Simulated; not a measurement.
## Molecular dynamics of Cs$_{3}$SnTe$_{3}$

Input file:

```yaml
accuracy: low
crystal:
  lattice:
    - [8.97158, -7.388932, 0.0]
    - [8.97158, 7.388932, 0.0]
    - [-1.237019, 0.0, 10.487108]
  atoms:
    - { symbol: Cs, position: [0.38512963, 0.59537901, 0.7355788] }
    - { symbol: Cs, position: [0.55331557, 0.39064883, 0.24903709] }
    - { symbol: Cs, position: [0.0384083, 0.90655992, 0.77795623] }
    - { symbol: Cs, position: [0.88708948, 0.13626836, 0.23650802] }
    - { symbol: Cs, position: [0.3437511, 0.82551043, 0.13690268] }
    - { symbol: Cs, position: [0.15372671, 0.66252847, 0.37478063] }
    - { symbol: Cs, position: [0.6318916, 0.15626521, 0.91105326] }
    - { symbol: Cs, position: [0.76840454, 0.36847291, 0.63999219] }
    - { symbol: Cs, position: [0.75820945, 0.75704307, 0.30789474] }
    - { symbol: Cs, position: [0.23642211, 0.21694134, 0.13283132] }
    - { symbol: Cs, position: [0.16012659, 0.28584935, 0.62398269] }
    - { symbol: Cs, position: [0.70009401, 0.76973936, 0.79418017] }
    - { symbol: Sn, position: [0.37195379, 0.95912371, 0.54640832] }
    - { symbol: Sn, position: [0.07218713, 0.60812297, 0.96474887] }
    - { symbol: Sn, position: [0.54779877, 0.07755832, 0.45229965] }
    - { symbol: Sn, position: [0.92392481, 0.45619969, 0.04485613] }
    - { symbol: Te, position: [0.53438222, 0.05605983, 0.17204083] }
    - { symbol: Te, position: [0.9235379, 0.45712429, 0.31988723] }
    - { symbol: Te, position: [0.40042029, 1.00928825, 0.81907118] }
    - { symbol: Te, position: [0.00250695, 0.59336305, 0.69003421] }
    - { symbol: Te, position: [0.78467418, 0.0173962, 0.54752931] }
    - { symbol: Te, position: [0.97036209, 0.24266577, 0.91800245] }
    - { symbol: Te, position: [0.13705222, 0.99494606, 0.46083555] }
    - { symbol: Te, position: [0.00061172, 0.83963057, 0.11371909] }
    - { symbol: Te, position: [0.48367319, 0.70645367, 0.48277098] }
    - { symbol: Te, position: [0.31294047, 0.5138298, 0.04392071] }
    - { symbol: Te, position: [0.43093372, 0.30951037, 0.51785114] }
    - { symbol: Te, position: [0.67535036, 0.51293225, 0.98156603] }
basis:
  ecutwfc: 420.0
kpoints:
  mp_grid: { grid: [1, 1, 1] }
hamiltonian:
  xc: pbe
  dispersion: d3bj
scf:
  occupations: { method: fermi_dirac, width: 0.05 }
  lower_state_search: "off"
  max_iter: 99
md:
  timestep: 3
  n_steps: 200
  ensemble: nvt_langevin
  temperature: 800.0
  initial_velocities: maxwell_boltzmann
  seed: 769247
  friction: 1.0
```

Run as:

```bash
$ dft run input.yaml --threads 4 --pin off --max-ram 10240MiB --backend cpu --events-out ev --progress --plain --runs-dir out
```

It goes on from the last frame of an earlier run, with new velocities.

Output, in part (step lines):

```
md step     0: t =     0.00 fs  T =   771.4 K  F+E_penalty+E_count = -175935.73538805 eV  E_kin = 2.792016 eV  (9 SCF iters)
md step     1: t =     3.00 fs  T =   817.1 K  F+E_penalty+E_count = -175935.73452831 eV  E_kin = 2.957300 eV  (7 SCF iters)
md step     2: t =     6.00 fs  T =   797.6 K  F+E_penalty+E_count = -175935.72851520 eV  E_kin = 2.886581 eV  (7 SCF iters)
md step     3: t =     9.00 fs  T =   717.4 K  F+E_penalty+E_count = -175935.74227825 eV  E_kin = 2.596485 eV  (7 SCF iters)
md step     4: t =    12.00 fs  T =   909.8 K  F+E_penalty+E_count = -175935.76246209 eV  E_kin = 3.292689 eV  (7 SCF iters)
md step     5: t =    15.00 fs  T =   734.6 K  F+E_penalty+E_count = -175935.75056157 eV  E_kin = 2.658619 eV  (7 SCF iters)
md step     6: t =    18.00 fs  T =   959.4 K  F+E_penalty+E_count = -175935.75724330 eV  E_kin = 3.472225 eV  (7 SCF iters)
md step     7: t =    21.00 fs  T =   911.3 K  F+E_penalty+E_count = -175935.78138871 eV  E_kin = 3.298416 eV  (7 SCF iters)
[... lines left out ...]
md step   200: t =   600.00 fs  T =   701.0 K  F+E_penalty+E_count = -175935.41490673 eV  E_kin = 2.537089 eV  (7 SCF iters)
```

The steps, from the saved trajectory:

```tsv
time (fs)	T (K)	potential energy less start (eV)
0	771	0.000
18	959	-0.022
36	555	-0.014
54	644	-0.015
72	939	0.141
90	824	0.073
108	982	0.020
126	667	-0.123
144	744	-0.053
162	673	-0.080
180	647	-0.037
198	787	-0.032
216	691	0.006
234	689	0.041
252	684	0.075
270	749	0.089
288	893	0.037
306	669	0.115
324	555	0.091
342	787	0.049
360	880	0.063
378	860	0.135
396	856	0.175
414	680	0.212
432	595	0.180
450	911	0.170
468	910	0.241
486	821	0.237
504	667	0.279
522	1005	0.218
540	715	0.185
558	762	0.286
576	735	0.280
594	754	0.308
```

All steps were run. A run of 0.6 ps of so small a system gives no equilibrium averages. The friction is so strong that the motion is overdamped, so the time scale means little. Limits of this set-up: coarse k mesh, low accuracy level.

Mean squared displacements from the first frame to the last, about the centre of mass: Cs 0.02 Å², Sn 0.01 Å², Te 0.04 Å².

Last frame:

```xyz
28
Lattice="8.9716 -7.3889 0.0000 8.9716 7.3889 0.0000 -1.2370 0.0000 10.4871" Properties=species:S:1:pos:R:3
Cs 7.801 1.619 7.889
Cs 8.264 -1.183 2.499
Cs 7.516 6.462 8.221
Cs 8.992 -5.428 2.487
Cs 10.231 3.492 1.458
Cs 6.981 3.588 3.920
Cs 6.054 -3.445 9.429
Cs 9.365 -2.774 6.863
Cs 13.298 -0.062 3.326
Cs 3.830 -0.246 1.382
Cs 3.232 0.981 6.566
Cs 12.214 0.659 8.371
Sn 11.224 4.363 5.577
Sn 4.931 4.001 10.150
Sn 5.002 -3.514 4.715
Sn 12.272 -3.414 0.395
Te 5.305 -3.535 1.837
Te 11.938 -3.652 3.411
Te 11.614 4.526 8.480
Te 4.455 4.470 7.317
Te 6.606 -5.637 5.595
Te 9.505 -5.366 9.518
Te 9.520 6.399 4.692
Te 7.547 6.125 1.252
Te 10.210 1.652 5.005
Te 7.386 1.677 0.363
Te 6.100 -0.657 5.517
Te 9.634 -1.102 10.323
```

Run time: 11 min on 4 threads of Intel(R) Xeon(R) Platinum 8488C (Sapphire Rapids) (shared host), peak memory 1.5 GiB.
